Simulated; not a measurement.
# EuSn2Ir (Cmcm): a vacancy on Ir

What happens around a vacancy on Ir in EuSn2Ir (Cmcm)? The defect sits in a supercell of 24 host atoms, whose cell is held.

Method: DFT PBEsol, scalar-relativistic, plane waves, PAW.

1 further run of the same task is left out (set aside as unsound or not needed).

## 1. The starting structure

The cell holds 23 atoms (Eu6Ir5Sn12): a = 8.536 Å, b = 8.536 Å, c = 8.643 Å, α = 67.20°, β = 67.20°, γ = 79.79°.

Structure file:

```
CELL_PARAMETERS angstrom
6.54867 5.47481 0.00000
6.54867 -5.47481 0.00000
4.36578 0.00000 -7.45898
ATOMIC_POSITIONS crystal
Eu 0.34802 0.48532 0.25000
Eu 0.68135 0.81865 0.25000
Eu 0.01468 0.15198 0.25000
Eu 0.32060 0.18372 0.75056
Eu 0.65485 0.50994 0.75254
Eu 0.98831 0.85111 0.74127
Ir 0.37305 0.79361 0.75000
Ir 0.70639 0.12695 0.75000
Ir 0.62695 0.20639 0.25000
Ir 0.96028 0.53972 0.25000
Ir 0.29361 0.87305 0.25000
Sn 0.53767 0.82717 0.95274
Sn 0.86582 0.15865 0.95417
Sn 0.20728 0.49932 0.95079
Sn 0.12900 0.83950 0.04726
Sn 0.46233 0.17283 0.04726
Sn 0.79504 0.50469 0.04958
Sn 0.67283 0.96233 0.54726
Sn 0.00462 0.29688 0.54354
Sn 0.33669 0.63237 0.54975
Sn 0.99803 0.69581 0.44688
Sn 0.32717 0.03767 0.45274
Sn 0.66050 0.37100 0.45274
```

The host was relaxed before at PBEsol: a = 4.366 Å, b = 10.950 Å, c = 7.459 Å, α = 90.00°, β = 90.00°, γ = 90.00° (conventional cell), 22.285 Å³/atom.

Places, in fractions of the supercell: a vacancy on Ir at (0.040, 0.460, 0.750). Its neighbours start displaced at random, with a spread of 0.03 Å in each coordinate.

## 2. The perfect crystal in the supercell of 24 atoms

Input file input.yaml:

```yaml
crystal:
  lattice:
    - [6.5486733324, 5.474814747, 0.0]
    - [6.5486733324, -5.474814747, 0.0]
    - [4.3657822216, 0.0, -7.4589766543]
  atoms:
    - { symbol: Eu, position: [0.3480157437, 0.4853175896, 0.25], spin: 7.32 }
    - { symbol: Eu, position: [0.6813490771, 0.8186509229, 0.25], spin: 7.32 }
    - { symbol: Eu, position: [0.0146824104, 0.1519842563, 0.25], spin: 7.32 }
    - { symbol: Eu, position: [0.3186509229, 0.1813490771, 0.75], spin: 7.32 }
    - { symbol: Eu, position: [0.6519842563, 0.5146824104, 0.75], spin: 7.32 }
    - { symbol: Eu, position: [0.9853175896, 0.8480157437, 0.75], spin: 7.32 }
    - { symbol: Ir, position: [0.0397206094, 0.4602793906, 0.75] }
    - { symbol: Ir, position: [0.3730539427, 0.793612724, 0.75] }
    - { symbol: Ir, position: [0.706387276, 0.1269460573, 0.75] }
    - { symbol: Ir, position: [0.6269460573, 0.206387276, 0.25] }
    - { symbol: Ir, position: [0.9602793906, 0.5397206094, 0.25] }
    - { symbol: Ir, position: [0.293612724, 0.8730539427, 0.25] }
    - { symbol: Sn, position: [0.5376654266, 0.8271712445, 0.9527449933] }
    - { symbol: Sn, position: [0.8709987599, 0.1605045779, 0.9527449933] }
    - { symbol: Sn, position: [0.2043320933, 0.4938379112, 0.9527449933] }
    - { symbol: Sn, position: [0.1290012401, 0.8394954221, 0.0472550067] }
    - { symbol: Sn, position: [0.4623345734, 0.1728287555, 0.0472550067] }
    - { symbol: Sn, position: [0.7956679067, 0.5061620888, 0.0472550067] }
    - { symbol: Sn, position: [0.6728287555, 0.9623345734, 0.5472550067] }
    - { symbol: Sn, position: [0.0061620888, 0.2956679067, 0.5472550067] }
    - { symbol: Sn, position: [0.3394954221, 0.6290012401, 0.5472550067] }
    - { symbol: Sn, position: [0.9938379112, 0.7043320933, 0.4527449933] }
    - { symbol: Sn, position: [0.3271712445, 0.0376654266, 0.4527449933] }
    - { symbol: Sn, position: [0.6605045779, 0.3709987599, 0.4527449933] }
basis:
  ecutwfc: 420
  xc_grid: 2
kpoints:
  mp_grid: { grid: [3, 3, 3], shift: [0.0, 0.0, 0.0] }
hamiltonian:
  xc: pbesol
scf:
  occupations: { method: gaussian, width: 0.05 }
  lower_state_search: "off"
output:
  forces: true
  stress: true
  eigenvalues: true
  populations: true
magnetization:
  spin_polarized: true
```

Started as:

```sh
$ dft run input.yaml --threads 8 --pin off --max-ram 14336MiB --backend cpu --events-out ev --progress --plain --runs-dir out
```

Standard output:

```text
Warning: RAYON_NUM_THREADS=8 ignored (pool sized by the plan → 8); use --threads N
Eu: projections on atomic orbitals take those of the free atom [Kr 4d10] 4f7 5s2 5p6 5d0 6s2, of charge +0.00 (hamiltonian.pseudopotentials.projection_atoms); the dataset's partial waves leave at most 1.0e-3 of an orbital's norm unspanned inside its sphere
Engine: dft, aarch64-unknown-linux-gnu
Pseudopotentials: kind: paw
Pseudopotential: Eu, paw, valence charge 17, recommended cutoff 420 eV (normal), Eu.paw
Pseudopotential: Ir, paw, valence charge 17, recommended cutoff 420 eV (normal), Ir.paw
Pseudopotential: Sn, paw, valence charge 14, recommended cutoff 420 eV (normal), Sn.paw
Functional definition: PBEsol
  exchange = pbesol_x
  correlation = pbesol_c
Crystal: 24 atoms, lattice volume = 534.850 Å³
Basis set: ecut = 420 eV, 10429 PW (Γ), exchange–correlation on 120×120×120 points (8 copies of the dense FFT grid, shifted against one another)
Bands: 250, of which v1, the nominal top of the filled ones, is band 186 counted from 1 (185 counted from 0)
Symmetry: 12 space group operations
Space group: Cmcm (ITA 63), of the structure as read, at distance tolerance 8.1e-5 Å
Magnetic group: BNS 63.457 (UNI 555), of the structure as read, at distance tolerance 8.1e-5 Å
k-points: 10 of 27
Non-local potential: Eu, projectors of the file, l = 0: 3, l = 1: 2, l = 2: 2, l = 3: 3
Non-local potential: Ir, projectors of the file, l = 0: 3, l = 1: 2, l = 2: 2, l = 3: 1
Non-local potential: Sn, projectors of the file, l = 0: 2, l = 1: 2, l = 2: 2, l = 3: 2
PAW form: soft (Blöchl's): semilocal exchange-correlation on the pseudo side does not see the compensation charge
PAW frozen core: Eu, regenerated for the run's functional, and the local potential with it (the file was generated under x = pbe(κ = 0.804, μ = 0.2195149727645171), c = pbe(β = 0.06672455060314922))
PAW frozen core: Ir, regenerated for the run's functional, and the local potential with it (the file was generated under x = pbe(κ = 0.804, μ = 0.2195149727645171), c = pbe(β = 0.06672455060314922))
PAW frozen core: Sn, regenerated for the run's functional, and the local potential with it (the file was generated under x = pbe(κ = 0.804, μ = 0.2195149727645171), c = pbe(β = 0.06672455060314922))
PAW one-centre angular grid: Eu, 590 points (default); XC on 64 Gauss nodes
PAW one-centre angular grid: Ir, 590 points (default); XC on 64 Gauss nodes
PAW one-centre angular grid: Sn, 590 points (default); XC on 64 Gauss nodes
Initial density: superposition of atomic densities (chi_scale 0.1, normalization cell)
Starting moments: Σ|m| = 43.92 μB on 6 of 24 sites
Initial wavefunctions: pseudopotential atomic-orbital guess
Functional: x = pbesol(κ = 0.804, μ = 0.12345679012345678), c = pbesol(β = 0.046)
SCF iter   1: F=—  HF=-194186.078480 eV  |F-HF|=—  |Δ(HF+E_count)|=         —  Δρ=2.06e-1 (↑2.06e-1 ↓1.58e-1)  dr2=3.19e1  dr2_m=1.60e2  M=43.712 μB ∫|m|=44.945 μB  β_m=1.00  ethr=3.10e-3  ⟨swp⟩=5.8  Hψ=18780  notcnv=0  defer=45
preconditioner: auto → Kerker (q_TF=auto, 2.568 Å⁻¹)  [metal: Δε(μ)=0.025 eV  Ē_g=14.249 eV  σ=0.050 eV  W_gap=0.28  n_scr=162 (ndim 8)  ℏωp=28.4 eV  f_vac=0.000  D(μ)=7.70/eV (n_scr^D=42)]
spin=Collinear: Kerker preconditioning applied to the charge; magnetization (m = ρ↑ − ρ↓) channel mixes plain (no charge-response kernel on spin).
SCF iter   2: F=—  HF=-194147.465011 eV  |F-HF|=—  |Δ(HF+E_count)|=    3.86e1  Δρ=2.08e-2 (↑2.08e-2 ↓1.99e-2)  dr2=9.16e0  dr2_m=1.11e0  M=41.640 μB ∫|m|=42.725 μB  β_m=1.00  ethr=3.10e-3  ⟨swp⟩=3.0  Hψ=11461  notcnv=0  defer=745
SCF iter   3: F=—  HF=-194164.305284 eV  |F-HF|=—  |Δ(HF+E_count)|=    1.68e1  Δρ=1.74e-2 (↑1.74e-2 ↓9.59e-3)  dr2=4.52e0  dr2_m=1.92e-1  M=41.868 μB ∫|m|=42.952 μB  β_m=1.00  ethr=2.46e-3  ⟨swp⟩=2.7  Hψ=7256  notcnv=0  defer=755
SCF iter   4: F=—  HF=-194178.447366 eV  |F-HF|=—  |Δ(HF+E_count)|=    1.41e1  Δρ=2.69e-2 (↑2.69e-2 ↓6.61e-3)  dr2=3.46e0  dr2_m=1.06e0  M=39.790 μB ∫|m|=40.935 μB  β_m=0.30  ethr=1.22e-3  ⟨swp⟩=5.2  Hψ=9755  notcnv=0  defer=746
SCF iter   5: F=—  HF=-194187.782626 eV  |F-HF|=—  |Δ(HF+E_count)|=    9.34e0  Δρ=2.54e-2 (↑2.54e-2 ↓5.84e-3)  dr2=4.71e0  dr2_m=5.55e-1  M=41.982 μB ∫|m|=43.099 μB  β_m=1.00  ethr=9.31e-4  ⟨swp⟩=5.4  Hψ=11324  notcnv=0  defer=743
SCF iter   6: F=—  HF=-194191.181011 eV  |F-HF|=—  |Δ(HF+E_count)|=    3.40e0  Δρ=4.90e-3 (↑4.90e-3 ↓3.47e-3)  dr2=2.54e-1  dr2_m=2.27e-2  M=41.406 μB ∫|m|=42.240 μB  β_m=1.00  ethr=9.31e-4  ⟨swp⟩=4.0  Hψ=10546  notcnv=0  defer=739
SCF iter   7: F=—  HF=-194192.648156 eV  |F-HF|=—  |Δ(HF+E_count)|=    1.47e0  Δρ=1.81e-2 (↑1.81e-2 ↓1.80e-3)  dr2=1.72e0  dr2_m=4.37e-1  M=40.142 μB ∫|m|=41.089 μB  β_m=0.30  ethr=6.83e-5  ⟨swp⟩=5.9  Hψ=11329  notcnv=0  defer=745
SCF iter   8: F=—  HF=-194193.113236 eV  |F-HF|=—  |Δ(HF+E_count)|=   4.65e-1  Δρ=2.41e-3 (↑2.41e-3 ↓1.06e-3)  dr2=2.18e-2  dr2_m=1.30e-2  M=41.228 μB ∫|m|=42.037 μB  β_m=1.00  ethr=6.83e-5  ⟨swp⟩=3.6  Hψ=7461  notcnv=0  defer=742
SCF iter   9: F=—  HF=-194193.369827 eV  |F-HF|=—  |Δ(HF+E_count)|=   2.57e-1  Δρ=2.50e-3 (↑2.50e-3 ↓4.63e-4)  dr2=4.40e-2  dr2_m=6.06e-3  M=41.306 μB ∫|m|=42.124 μB  β_m=1.00  ethr=5.87e-6  ⟨swp⟩=2.7  Hψ=8171  notcnv=0  defer=741
SCF iter  10: F=—  HF=-194193.519485 eV  |F-HF|=—  |Δ(HF+E_count)|=   1.50e-1  Δρ=1.31e-3 (↑1.31e-3 ↓3.39e-4)  dr2=5.49e-3  dr2_m=3.14e-3  M=41.162 μB ∫|m|=41.964 μB  β_m=0.30  ethr=5.87e-6  ⟨swp⟩=3.3  Hψ=8372  notcnv=0  defer=741
[... 1 line left out ...]
SCF iter  12: F=—  HF=-194193.624981 eV  |F-HF|=—  |Δ(HF+E_count)|=   3.72e-2  Δρ=8.74e-4 (↑8.74e-4 ↓1.43e-4)  dr2=3.01e-3  dr2_m=1.21e-3  M=41.179 μB ∫|m|=41.975 μB  β_m=0.30  ethr=1.16e-6  ⟨swp⟩=2.8  Hψ=8601  notcnv=0  defer=741
SCF iter  13: F=—  HF=-194193.641061 eV  |F-HF|=—  |Δ(HF+E_count)|=   1.61e-2  Δρ=1.28e-4 (↑1.28e-4 ↓1.05e-4)  dr2=1.26e-5  dr2_m=6.34e-5  M=41.209 μB ∫|m|=42.006 μB  β_m=0.30  ethr=8.10e-7  ⟨swp⟩=2.0  Hψ=7107  notcnv=0  defer=741
SCF iter  14: F=—  HF=-194193.649349 eV  |F-HF|=—  |Δ(HF+E_count)|=   8.29e-3  Δρ=1.38e-4 (↑1.38e-4 ↓1.07e-4)  dr2=1.25e-5  dr2_m=7.18e-5  M=41.209 μB ∫|m|=42.005 μB  β_m=0.30  ethr=3.38e-9  ⟨swp⟩=3.0  Hψ=10334  notcnv=0  defer=741
Mixer restart at iter 14: flushing history
spin-set hold released at iteration 14 (site moments contracting): the magnetisation degrees of freedom join the quasi-Newton model from the next iteration; the mixer history was flushed
SCF iter  15: F=—  HF=-194193.653548 eV  |F-HF|=—  |Δ(HF+E_count)|=   4.20e-3  Δρ=1.03e-4 (↑6.46e-5 ↓1.03e-4)  dr2=2.68e-5  dr2_m=3.02e-5  M=41.214 μB ∫|m|=42.009 μB  β_m=0.65  ethr=3.36e-9  ⟨swp⟩=3.0  Hψ=8359  notcnv=0  defer=741
SCF iter  16: F=—  HF=-194193.659076 eV  |F-HF|=—  |Δ(HF+E_count)|=   5.53e-3  Δρ=1.86e-3 (↑1.86e-3 ↓1.33e-4)  dr2=1.86e-2  dr2_m=4.35e-3  M=41.130 μB ∫|m|=41.920 μB  β_m=0.38  ethr=3.36e-9  ⟨swp⟩=3.6  Hψ=11703  notcnv=0  defer=741  recentre
SCF iter  17: F=—  HF=-194193.657754 eV  |F-HF|=—  |Δ(HF+E_count)|=   1.32e-3  Δρ=1.59e-4 (↑1.59e-4 ↓5.65e-5)  dr2=6.76e-5  dr2_m=5.51e-5  M=41.207 μB ∫|m|=42.000 μB  β_m=0.69  ethr=3.36e-9  ⟨swp⟩=3.1  Hψ=9946  notcnv=0  defer=741
SCF iter  18: F=—  HF=-194193.657852 eV  |F-HF|=—  |Δ(HF+E_count)|=   9.80e-5  Δρ=1.79e-4 (↑1.79e-4 ↓2.05e-5)  dr2=1.53e-4  dr2_m=4.65e-5  M=41.204 μB ∫|m|=41.997 μB  β_m=0.69  ethr=3.36e-9  ⟨swp⟩=2.0  Hψ=7537  notcnv=0  defer=741
SCF iter  19: F=—  HF=-194193.657844 eV  |F-HF|=—  |Δ(HF+E_count)|=   8.12e-6  Δρ=1.70e-5 (↑1.70e-5 ↓2.77e-6)  dr2=1.52e-6  dr2_m=4.24e-7  M=41.211 μB ∫|m|=42.004 μB  β_m=0.38  ethr=3.36e-9  ⟨swp⟩=2.0  Hψ=6295  notcnv=0  defer=741
SCF iter  20: F=-194193.657844 eV  HF=-194193.657844 eV  |F-HF|=2.04e-10  |Δ(HF+E_count)|=   8.47e-8  Δρ=1.47e-6 (↑1.47e-6 ↓1.26e-6)  dr2=2.45e-8  dr2_m=3.65e-9  M=41.212 μB ∫|m|=42.005 μB  ethr=2.69e-11  ⟨swp⟩=11.8  Hψ=29332  notcnv=0
SCF 1 converged in 20 iterations: F = -194193.657844 eV  dr2 = 2.45e-8
SCF converged after 20 iterations
Magnetization: 41.2116 μB (206.6058 up, 165.3942 down)
Absolute magnetization: 41.9997 μB (∫|ρ↑−ρ↓|, with the PAW one-centre terms)
Spin contamination: 0.4165 ħ² per cell (⟨S²⟩ above its minimum at these occupations)
Per-site moments (μB) at R_I (Å): [(6.6728585327386245, 1.2598507301325998), (6.672858532738623, 1.2598507301325994), (6.6728585327386245, 1.2598507301325998), (6.672858532738623, 1.2598507301325996), (6.672858532738621, 1.2598507301325994), (6.672858532738626, 1.2598507301325998), (-0.03724449406681571, 1.1248257748370558), (-0.03724449406681383, 1.1248257748370558), (-0.037244494066814064, 1.1248257748370558), (-0.037244494066814085, 1.1248257748370558), (-0.03724449406681488, 1.1248257748370558), (-0.037244494066813585, 1.1248257748370558), (-0.003044810189330702, 1.1248257748370558), (-0.0030448101893307106, 1.1248257748370558), (-0.003044810189330619, 1.1248257748370558), (-0.0030448101893305506, 1.1248257748370558), (-0.0030448101893305424, 1.1248257748370558), (-0.0030448101893303424, 1.1248257748370558), (-0.003044810189330296, 1.1248257748370558), (-0.0030448101893296273, 1.1248257748370563), (-0.0030448101893300323, 1.1248257748370558), (-0.003044810189330651, 1.124825774837056), (-0.003044810189330468, 1.124825774837056), (-0.003044810189330704, 1.1248257748370558)]
Free energy (F): -194193.657844 eV
Harris-Foulkes:  -194193.657844 eV  (|F-HF|=2.04e-10)
Internal energy: -194193.643563 eV  (E = F + TS)
E sigma→0 (E₀):  -194193.650703 eV
Entropy (-TS):   -0.014281 eV (-0.595 meV/atom)
Fermi energy:    15.083369 eV
--- Per-component energies (eV) ---
  E_band       = -1383.109567
  E_kinetic    = 8165.609675
  E_local      = -28936.160345  (includes V_loc(G=0)·N_el)
  E_nonlocal   = 2903.174314
  E_hartree    = 13858.227751
  E_xc         = -7228.267008
  E_vxc        = -4208.196838  (∫ρ·V_xc dr)
  E_paw        = -141044.882964  (= ΣΔE_a)
  E_vpaw       = -7023.980254  (= ΣTr[D̂ρ^β])
  E_aug_tail   = 0.000337  (compensation charges beyond the density's cutoff)
  E_ewald      = -41919.876095
  E_core_change = 8.530773  (= ΣΔE_core)
  E_smearing   = -0.014281  (= −TS)
  E_closure    = 0.000000  (closes the sum)
  Σ components = -194193.657844   (vs F -194193.657844, Δ=0.00e0)
--- Forces (eV/Å), atoms counted from 1 ---
  atom   1  Eu     0.00000000     0.01344220     0.00000000
  atom   2  Eu    -0.00000000     0.01344220     0.00000000
  atom   3  Eu    -0.00000000     0.01344220    -0.00000000
  atom   4  Eu    -0.00000000    -0.01344220    -0.00000000
  atom   5  Eu    -0.00000000    -0.01344220    -0.00000000
  atom   6  Eu    -0.00000000    -0.01344220     0.00000000
  atom   7  Ir     0.00000000    -0.03186936     0.00000000
  atom   8  Ir    -0.00000000    -0.03186936     0.00000000
  atom   9  Ir    -0.00000000    -0.03186936     0.00000000
  atom  10  Ir     0.00000000     0.03186936     0.00000000
  atom  11  Ir     0.00000000     0.03186936    -0.00000000
  atom  12  Ir    -0.00000000     0.03186936     0.00000000
  atom  13  Sn     0.00413300    -0.00076631    -0.01393472
  atom  14  Sn     0.00413300    -0.00076631    -0.01393472
  atom  15  Sn     0.00413300    -0.00076631    -0.01393472
  atom  16  Sn    -0.00413300     0.00076631     0.01393472
  atom  17  Sn    -0.00413300     0.00076631     0.01393472
  atom  18  Sn    -0.00413300     0.00076631     0.01393472
  atom  19  Sn    -0.00413300    -0.00076631     0.01393472
  atom  20  Sn    -0.00413300    -0.00076631     0.01393472
  atom  21  Sn    -0.00413300    -0.00076631     0.01393472
  atom  22  Sn     0.00413300     0.00076631    -0.01393472
  atom  23  Sn     0.00413300     0.00076631    -0.01393472
  atom  24  Sn     0.00413300     0.00076631    -0.01393472
  max |Σ_I F_I| component: 2.73e-17 eV/Å
--- Stress (GPa, compression-positive) ---
       -0.158349      -0.000000      -0.067286
       -0.000000      -0.062855       0.000000
       -0.067285       0.000000       0.356572
  P = ⅓ Tr σ = 0.0451 GPa (0.451 kbar)
--- Band table (eV; the first three rows and the last of 20) ---
  k-point 0 ↑: bands = ["-76.5352", "-76.5352", "-76.5352", "-76.5352", "-76.5352", "-76.5352", "-33.5247", "-33.5240", "-33.5240", "-33.5237", "-33.5237", "-33.5233", "-33.4152", "-33.4152", "-33.4152", "-33.4152", "-33.4144", "-33.4141", "-33.3390", "-33.3390", "-33.3390", "-33.3390", "-33.3390", "-33.3388", "-26.0197", "-26.0150", "-26.0150", "-26.0119", "-26.0112", "-26.0112", "-6.3055", "-6.3055", "-6.3031", "-6.2886", "-6.2886", "-6.2703", "-6.2596", "-6.2596", "-6.2594", "-6.2594", "-6.2525", "-6.2525", "-6.2404", "-6.2384", "-6.2315", "-6.2315", "-6.2311", "-6.2287", "-6.2217", "-6.2217", "-6.2198", "-6.2036", "-6.2029", "-6.2029", "-6.2014", "-6.1953", "-6.1953", "-6.1936", "-6.1936", "-6.1936", "-6.1806", "-6.1734", "-6.1565", "-6.1565", "-6.1494", "-6.1490", "-6.1490", "-6.1445", "-6.1418", "-6.1418", "-6.1416", "-6.1272", "-6.1272", "-6.1076", "-6.1076", "-6.1046", "-6.1046", "-6.1046", "-6.0911", "-6.0911", "-6.0880", "-6.0873", "-6.0873", "-6.0667", "-6.0551", "-6.0336", "-6.0336", "-6.0308", "-6.0308", "-6.0245", "-4.9669", "-4.8874", "-4.8874", "-4.8578", "-4.8578", "-4.8250", "-4.8250", "-4.8164", "-4.8164", "-4.7672", "-4.7587", "-4.7508", "-4.7404", "-4.7404", "-4.7306", "-4.7186", "-4.7186", "-4.7180", "4.2310", "6.0895", "6.0895", "6.4987", "6.4987", "6.7905", "7.0320", "7.3410", "7.3410", "7.4233", "7.4233", "9.5810", "10.1651", "10.1651", "10.3557", "10.4725", "10.8913", "10.8913", "10.9929", "10.9929", "11.0056", "11.1091", "11.1357", "11.1357", "11.5117", "11.9780", "11.9780", "12.0083", "12.0083", "12.2299", "12.2299", "12.2405", "12.2405", "12.3416", "12.4145", "12.4257", "12.4795", "12.4795", "12.6321", "12.6321", "12.7814", "13.0773", "13.1375", "13.1375", "13.1983", "13.2138", "13.2138", "13.3330", "13.5349", "13.8662", "13.8662", "14.0926", "14.0926", "14.4729", "14.4937", "14.4937", "14.5865", "14.5865", "14.6813", "14.6967", "14.7151", "14.7151", "14.7268", "14.7377", "14.7483", "14.7483", "14.8055", "14.8055", "14.8145", "14.8145", "14.8222", "14.8222", "14.8253", "14.8253", "14.8253", "14.8349", "14.8349", "14.8451", "14.8523", "14.8557", "14.8557", "14.8782", "14.8789", "14.8866", "14.8866", "14.8925", "14.8925", "14.8954", "14.8992", "14.8992", "14.9124", "14.9419", "14.9609", "14.9609", "14.9783", "14.9783", "14.9815", "14.9846", "15.0288", "15.2936", "15.3155", "15.3155", "15.8282", "15.8342", "16.0332", "16.0332", "16.3049", "16.3853", "16.3853", "16.5497", "16.6867", "16.6867", "17.1684", "17.2631", "17.2631", "17.3370", "17.3370", "17.6611", "17.6611", "17.6856", "18.0868", "18.0868", "18.3648", "18.6243", "18.6243", "18.8510", "18.8510", "18.9287", "19.1803", "19.1803", "19.1818", "19.4352", "19.5634", "19.5634", "19.6759", "19.6759", "19.7828", "19.9352", "20.0504", "20.0504", "20.7705", "20.8439"]
[... 3 lines left out ...]
--- Löwdin populations: 24 sites ---
  site symbol       q [e]    m [muB]
     0     Eu     17.2274     6.9229
     1     Eu     17.2274     6.9229
     2     Eu     17.2274     6.9229
     3     Eu     17.2274     6.9229
     4     Eu     17.2274     6.9229
     5     Eu     17.2274     6.9229
     6     Ir     16.7737    -0.0427
     7     Ir     16.7737    -0.0427
     8     Ir     16.7737    -0.0427
     9     Ir     16.7737    -0.0427
    10     Ir     16.7737    -0.0427
    11     Ir     16.7737    -0.0427
    12     Sn     13.8955    -0.0087
    13     Sn     13.8955    -0.0087
    14     Sn     13.8955    -0.0087
    15     Sn     13.8955    -0.0087
    16     Sn     13.8955    -0.0087
    17     Sn     13.8955    -0.0087
    18     Sn     13.8955    -0.0087
    19     Sn     13.8955    -0.0087
    20     Sn     13.8955    -0.0087
    21     Sn     13.8955    -0.0087
    22     Sn     13.8955    -0.0087
    23     Sn     13.8955    -0.0087
  spilling = 0.003351 (of n_electrons = 372.000000)
```

Run time: 2.2 min. Hardware: 8 threads of Arm Neoverse N1, shared host; peak memory 5.8 GiB.

Result: volume 22.285 Å³/atom, pressure 0.05 GPa, no gap, spin moments in the atoms' spheres Eu 6.67 μB.

[end of part 1 of 2]
